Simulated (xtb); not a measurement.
# PF3 (SMILES FP(F)F) at GFN2-xTB

Aim: the electronic atomisation energy of PF3 at GFN2-xTB, from 3 runs. 

The calculation is run with xtb 6.7.1.

**Measured values to compare with.**

NIST CCCBDB quotes, for the gas: dipole moment 1.03 D.

The runs below are set against these values where they give the same quantity.

**1. The system as given**

The species is PF3 (4 atoms), meant as a singlet with charge 0. SMILES: `FP(F)F`. The coordinates come from a GFN2-xTB relaxation.

Bond lengths: P1–F2 1.597 Å, P1–F3 1.598 Å, P1–F4 1.598 Å. Angles: F2–P1–F3 94.0°, F2–P1–F4 93.9°, F3–P1–F4 94.0°.

**2. Energy and forces at GFN2-xTB**

xcontrol reads:

```
$chrg 0
$spin 0
$end
```

struc.xyz reads:

```xyz
4
F3P
P     -0.004630     0.005090     0.642290
F      1.349610    -0.029560    -0.203150
F     -0.648490     1.180250    -0.228190
F     -0.696500    -1.155780    -0.210950
```

Run with:

```
$ xtb struc.xyz --grad --input xcontrol | tee out.txt
```

Log:

```text
* xtb version 6.7.1
   ID    Z sym.   atoms
    1   15 P      1
    2    9 F      2-4

           -------------------------------------------------
          |                Calculation Setup                |
           -------------------------------------------------

          program call               : xtb struc.xyz --grad --input xcontrol
          coordinate file            : struc.xyz
          omp threads                :                     1

           -------------------------------------------------
          |                 G F N 2 - x T B                 |
           -------------------------------------------------

      * Hamiltonian:
        H0-scaling (s, p, d)           1.850000    2.230000    2.230000
        zeta-weighting                 0.500000
      * Dispersion:
        s8                             2.700000
        a1                             0.520000
        a2                             5.000000
        s9                             5.000000
      * Repulsion:
        kExp                           1.500000    1.000000
        rExp                           1.000000
      * Coulomb:
        alpha                          2.000000
        third order                    shell-resolved
        anisotropic                    true
        a3                             3.000000
        a5                             4.000000
        cn-shift                       1.200000
        cn-exp                         4.000000
        max-rad                        5.000000

          ...................................................
          :                      SETUP                      :
          :.................................................:
          :  # basis functions                  22          :
          :  # atomic orbitals                  21          :
          :  # shells                            9          :
          :  # electrons                        26          :
          :  max. iterations                   250          :
          :  Hamiltonian                  GFN2-xTB          :
          :  restarted?                      false          :
          :  GBSA solvation                  false          :
          :  PC potential                    false          :
          :  electronic temp.          300.0000000     K    :
          :  accuracy                    1.0000000          :
          :  -> integral cutoff          0.2500000E+02      :
          :  -> integral neglect         0.1000000E-07      :
          :  -> SCF convergence          0.1000000E-05 Eh   :
          :  -> wf. convergence          0.1000000E-03 e    :
          :  Broyden damping             0.4000000          :
          :  net charge                          0          :
          :  unpaired electrons                  0          :
          ...................................................

 iter      E             dE          RMSdq      gap      omega  full diag
   1    -16.8282884 -0.168283E+02  0.122E+01    7.64       0.0  T
   2    -16.8573075 -0.290191E-01  0.613E+00    7.38       1.0  T
   3    -16.8657501 -0.844260E-02  0.141E+00    6.99       1.0  T
   4    -16.8658700 -0.119927E-03  0.106E+00    7.09       1.0  T
   5    -16.8665802 -0.710212E-03  0.242E-01    7.04       1.0  T
   6    -16.8666337 -0.534947E-04  0.185E-02    7.02       2.7  T
   7    -16.8666333  0.402316E-06  0.262E-02    7.02       1.9  T
   8    -16.8666339 -0.612762E-06  0.184E-03    7.02      27.2  T
   9    -16.8666339 -0.248523E-08  0.439E-04    7.02     114.0  T
  10    -16.8666339 -0.147207E-09  0.511E-05    7.02     978.3  T

   *** convergence criteria satisfied after 10 iterations ***

         #    Occupation            Energy/Eh            Energy/eV
      -------------------------------------------------------------
         1        2.0000           -0.8763940             -23.8479
       ...           ...                  ...                  ...
         7        2.0000           -0.5845872             -15.9074
         8        2.0000           -0.5555493             -15.1173
         9        2.0000           -0.5555330             -15.1168
        10        2.0000           -0.5394907             -14.6803
        11        2.0000           -0.5384755             -14.6527
        12        2.0000           -0.5383623             -14.6496
        13        2.0000           -0.4859556             -13.2235 (HOMO)
        14                         -0.2278913              -6.2012 (LUMO)
        15                         -0.2276379              -6.1943
        16                          0.1014641               2.7610
        17                          0.1135541               3.0900
        18                          0.1194566               3.2506
       ...                                ...                  ...
        21                          0.9526898              25.9240
      -------------------------------------------------------------
                  HL-Gap            0.2580643 Eh            7.0223 eV
             Fermi-level           -0.3569235 Eh           -9.7124 eV

 SCC (total)                   0 d,  0 h,  0 min,  0.003 sec
 SCC setup                      ...        0 min,  0.000 sec (  2.041%)
 Dispersion                     ...        0 min,  0.000 sec (  0.623%)
 classical contributions        ...        0 min,  0.000 sec (  0.304%)
 integral evaluation            ...        0 min,  0.001 sec ( 16.124%)
 iterations                     ...        0 min,  0.002 sec ( 52.779%)
 molecular gradient             ...        0 min,  0.001 sec ( 25.295%)
 printout                       ...        0 min,  0.000 sec (  2.509%)

         :::::::::::::::::::::::::::::::::::::::::::::::::::::
         ::                     SUMMARY                     ::
         :::::::::::::::::::::::::::::::::::::::::::::::::::::
         :: total energy             -16.844401680967 Eh    ::
         :: gradient norm              0.000707750823 Eh/a0 ::
         :: HOMO-LUMO gap              7.022287040638 eV    ::
         ::.................................................::
         :: SCC energy               -16.866633915539 Eh    ::
         :: -> isotropic ES            0.039799763876 Eh    ::
         :: -> anisotropic ES          0.003920607055 Eh    ::
         :: -> anisotropic XC         -0.002258392081 Eh    ::
         :: -> dispersion             -0.001542987457 Eh    ::
         :: repulsion energy           0.022232234572 Eh    ::
         :: add. restraining           0.000000000000 Eh    ::
         :: total charge              -0.000000000000 e     ::
         :::::::::::::::::::::::::::::::::::::::::::::::::::::

           -------------------------------------------------
          |                Property Printout                |
           -------------------------------------------------

    * Orbital Energies and Occupations

         #    Occupation            Energy/Eh            Energy/eV
      -------------------------------------------------------------
         1        2.0000           -0.8763940             -23.8479
         2        2.0000           -0.8605454             -23.4166
         3        2.0000           -0.8602812             -23.4094
         4        2.0000           -0.6512535             -17.7215
         5        2.0000           -0.5994362             -16.3115
         6        2.0000           -0.5993492             -16.3091
         7        2.0000           -0.5845872             -15.9074
         8        2.0000           -0.5555493             -15.1173
         9        2.0000           -0.5555330             -15.1168
        10        2.0000           -0.5394907             -14.6803
        11        2.0000           -0.5384755             -14.6527
        12        2.0000           -0.5383623             -14.6496
        13        2.0000           -0.4859556             -13.2235 (HOMO)
        14                         -0.2278913              -6.2012 (LUMO)
        15                         -0.2276379              -6.1943
        16                          0.1014641               2.7610
        17                          0.1135541               3.0900
        18                          0.1194566               3.2506
        19                          0.1195978               3.2544
        20                          0.9508650              25.8744
        21                          0.9526898              25.9240
      -------------------------------------------------------------
                  HL-Gap            0.2580643 Eh            7.0223 eV
             Fermi-level           -0.3569235 Eh           -9.7124 eV

     #   Z          covCN         q      C6AA      α(0)
     1  15 P        2.221     0.541   153.695    23.348
     2   9 F        0.740    -0.180    11.035     3.923
     3   9 F        0.740    -0.180    11.041     3.924
     4   9 F        0.740    -0.181    11.043     3.925

 Mol. C6AA /au·bohr⁶  :        477.501743
 Mol. C8AA /au·bohr⁸  :      17125.357047
 Mol. α(0) /au        :         35.120373

Wiberg/Mayer (AO) data.
largest (>0.10) Wiberg bond orders for each atom

 ---------------------------------------------------------------------------
     #   Z sym  total        # sym  WBO       # sym  WBO       # sym  WBO
 ---------------------------------------------------------------------------
     1  15 P    3.666 --     2 F    1.223     3 F    1.222     4 F    1.221
     2   9 F    1.301 --     1 P    1.223
     3   9 F    1.300 --     1 P    1.222
     4   9 F    1.300 --     1 P    1.221
 ---------------------------------------------------------------------------

Topologies differ in total number of bonds
Writing topology from bond orders to xtbtopo.mol

molecular dipole:
                 x           y           z       tot (Debye)
 q only:       -0.005       0.007       0.876
   full:       -0.003       0.006       0.711       1.808
molecular quadrupole (traceless):
                xx          xy          yy          xz          yz          zz
 q only:       -1.228      -0.001      -1.237      -0.030       0.028       2.465
  q+dip:       -1.250      -0.000      -1.257      -0.029       0.029       2.507
   full:       -0.731      -0.000      -0.740      -0.017       0.016       1.470

           -------------------------------------------------
          | TOTAL ENERGY              -16.844401680967 Eh   |
          | GRADIENT NORM               0.000707750823 Eh/α |
          | HOMO-LUMO GAP               7.022287040638 eV   |
           -------------------------------------------------

------------------------------------------------------------------------
------------------------------------------------------------------------
 total:
 * wall-time:     0 d,  0 h,  0 min,  0.013 sec
 *  cpu-time:     0 d,  0 h,  0 min,  0.013 sec
 * ratio c/w:     1.000 speedup
 SCF:
 * wall-time:     0 d,  0 h,  0 min,  0.004 sec
 *  cpu-time:     0 d,  0 h,  0 min,  0.004 sec
 * ratio c/w:     1.000 speedup
```

Standard error:

```text
normal termination of xtb
```

It took 0.038 s on 1 thread of Intel Xeon Platinum 8259CL at 2.50GHz (Skylake/Cascade Lake), shared host.

**3. The F atom: the energy at GFN2-xTB**

detailed.inp reads:

```
$chrg 0
$spin 1
$end
```

mol.xyz reads:

```xyz
1
PF3
F      0.00000000     0.00000000     0.00000000
```

Run the same way, it converges to -4.61934 Eh (log not shown).

**4. The P atom: a single-point energy at GFN2-xTB**

input.xyz reads:

```xyz
1
P
P      0.00000     0.00000     0.00000
```

Run the same way, it converges to -2.37418 Eh (log not shown).

**5. Results**

At GFN2-xTB:

| quantity | value |
| --- | --- |
| molecule: total energy | -16.84440 Eh |
| molecule: dipole moment | 1.81 D |
| molecule: HOMO energy | -13.22 eV |
| molecule: LUMO energy | -6.20 eV |
| molecule: HOMO–LUMO gap | 7.02 eV |
| molecule: dispersion energy | -4.05 kJ/mol |
| molecule: largest force on an atom | 0.026 eV/Å |
| molecule: mean polarisability (D4 model) | 35.1 bohr³ |
| F atom: total energy | -4.61934 Eh |
| F atom: dipole moment | 0.00 D |
| F atom: HOMO energy (partly filled) | -15.75 eV |
| F atom: mean polarisability (D4 model) | 3.6 bohr³ |
| P atom: total energy | -2.37418 Eh |
| P atom: dipole moment | 0.00 D |
| P atom: HOMO energy (partly filled) | -9.77 eV |
| P atom: LUMO energy | -0.13 eV |
| P atom: mean polarisability (D4 model) | 25.9 bohr³ |
| electronic atomisation energy | 16.659 eV |

The method runs without spin polarisation, so open shells lack the exchange term that lowers high spin: such energies come out too high. Taking the molecule apart into free atoms costs 16.66 eV (1607 kJ/mol), before zero-point energy and without spin-orbit coupling. Tight-binding and semi-empirical models aren't fitted to free atoms, so this value can be far from the true one. Experiment gives 1.03 D for the dipole moment (NIST CCCBDB), so the computed value is 0.78 D (76 %) too high.
